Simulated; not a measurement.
# FeHO2 (sextet): relaxing a cheap start

Where does this start of FeHO2 (sextet) end when it is relaxed?

Computed with an electronic-structure code, Gaussian basis. Level: UKS PBE0/def2-TZVP.

### Step 1. The system as given

4 atoms, charge 0, spin multiplicity 6.

Atoms are counted from 1 here; the program's logs count them from 0.

Bond lengths: Fe1–O2 1.644 Å, Fe1–O3 1.644 Å, Fe1–H4 1.719 Å. Angles: O2–Fe1–O3 152.3°, O2–Fe1–H4 97.6°, O3–Fe1–H4 97.6°.

The start was built by rule and, where that kept it together, relaxed with GFN2-xTB. Sticks and bond lists go by distance. 

### Step 2. The run

The input, in.yaml:

```yaml
crystal:
  periodic: [false, false, false]
  atoms:
    - {symbol: Fe, position_ang: [-0.038919, -0.068638, -0.106015]}
    - {symbol: O, position_ang: [1.482739, -0.621813, 0.180757]}
    - {symbol: O, position_ang: [-1.291728, 0.958221, 0.176327]}
    - {symbol: H, position_ang: [-0.875662, -1.537046, 0.205649]}
basis:
  gaussian: {orbitals: def2-TZVP}
magnetization: {spin_polarized: true, initial_magnetization: 5}
hamiltonian: {xc: pbe0}
relax: {f_tol: 0.004, max_steps: 80}
```

Started as:

```
dft run in.yaml --threads 1 --pin off --events-out ev --progress --plain --max-ram 2176MiB
```

The program printed (excerpt; [...] marks lines left out):

```text
Functional definition: PBE0
  name "PBE0"
  cite "Adamo & Barone, J. Chem. Phys. 110, 6158 (1999) doi:10.1063/1.478522"
  cite "Perdew, Burke & Ernzerhof, Phys. Rev. Lett. 77, 3865 (1996) doi:10.1103/PhysRevLett.77.3865"
  parent pbe
[...]
877 factors; their error is unknown
[...]
mean field -38484.56213042 eV, -1414.2815725199 hartree, gradient 3.0e-6 eV, S^2 8.913903; 6 other end points of the search recorded, 0 dependent functions left out
[...]
reference -38484.56215676 eV, -1414.2815734879 hartree; 24, 19 occupied and 89, 94 virtual orbitals, 877 factors
relax step   1: F+E_penalty+E_count = -38484.56213042 eV  Δ(F+E_penalty+E_count) = +0.000e0 eV  max|allowed force component| = 2.587e0 eV/Å  Δτ_max = 0.0000 Å  (184 SCF iters, accepted)
[...]
relax step   6: F+E_penalty+E_count = -38485.06889225 eV  Δ(F+E_penalty+E_count) = -1.680e-3 eV  max|allowed force component| = 2.450e-2 eV/Å  Δτ_max = 0.0188 Å  (70 SCF iters, accepted)
[...]
relax step   7: F+E_penalty+E_count = -38485.06891922 eV  Δ(F+E_penalty+E_count) = -2.697e-5 eV  max|allowed force component| = 2.175e-3 eV/Å  Δτ_max = 0.0011 Å  (61 SCF iters, accepted)
877 factors; their error is unknown
[...]
mean field -38485.06891922 eV, -1414.3001966647 hartree, gradient 2.0e-6 eV, S^2 8.830157; 5 other end points of the search recorded, 0 dependent functions left out
[...]
reference -38485.06894558 eV, -1414.3001976334 hartree; 24, 19 occupied and 89, 94 virtual orbitals, 877 factors
Total energy: -38485.06894558 eV, -1414.3001976334 hartree
Atom 0 at    -0.061744    -0.108120     0.106860 Å, force     0.000096     0.000168    -0.000285 eV/Å
Atom 1 at     1.546597    -0.704181     0.100610 Å, force    -0.002175     0.000844     0.000126 eV/Å
Atom 2 at    -1.394956     0.971008     0.095913 Å, force     0.001835    -0.001440     0.000132 eV/Å
Atom 3 at    -0.813467    -1.427982     0.153336 Å, force     0.000244     0.000429     0.000028 eV/Å
Dipole moment:    -0.025037    -0.043959     0.001630 e Å
```

Run time: 2 min. Hardware: 1 thread of Arm Neoverse V1, shared host; peak memory 0.37 GiB.

Energy and force along the way: (the energy doesn't fall at every step)

| step | energy from step 1 (eV) | largest force component (eV/Å) |
| --- | --- | --- |
| 1 | 0.0000 | 2.5868 |
| 2 | -0.4311 | 0.4784 |
| 3 | -0.4052 | 0.6633 |
| 4 | -0.5008 | 0.2865 |
| 5 | -0.5051 | 0.1607 |
| 6 | -0.5068 | 0.0245 |
| 7 | -0.5068 | 0.0022 |

Bond lengths before and after, largest changes first:

| bond | before (Å) | after (Å) | change (Å) |
| --- | --- | --- | --- |
| Fe1–H4 | 1.719 | 1.520 | -0.199 |
| Fe1–O3 | 1.644 | 1.715 | +0.071 |
| Fe1–O2 | 1.644 | 1.715 | +0.071 |

Mulliken charges at the end point, from the report:

| atom | value (e) |
| --- | --- |
| Fe1 | 0.79 |
| O2 | -0.41 |
| O3 | -0.41 |
| H4 | 0.03 |

At the end: Bond lengths: Fe1–O2 1.715 Å, Fe1–O3 1.715 Å, Fe1–H4 1.520 Å. Angles: O2–Fe1–O3 161.3°, O2–Fe1–H4 99.3°, O3–Fe1–H4 99.3°.

### Step 3. Outcome

```
                  quantity           value
                     steps               7
             energy gained        0.507 eV
shift from the start (rms)         0.158 Å
              total energy  -38485.0689 eV
             dipole moment          0.24 D
                      ⟨S²⟩           8.830
```

The bonds of the start are those of the end. Fe1–H4 went from 1.719 to 1.520 Å. No vibrations were run, so this is a stationary point, not a proven minimum, and this spin need not be the ground state's.
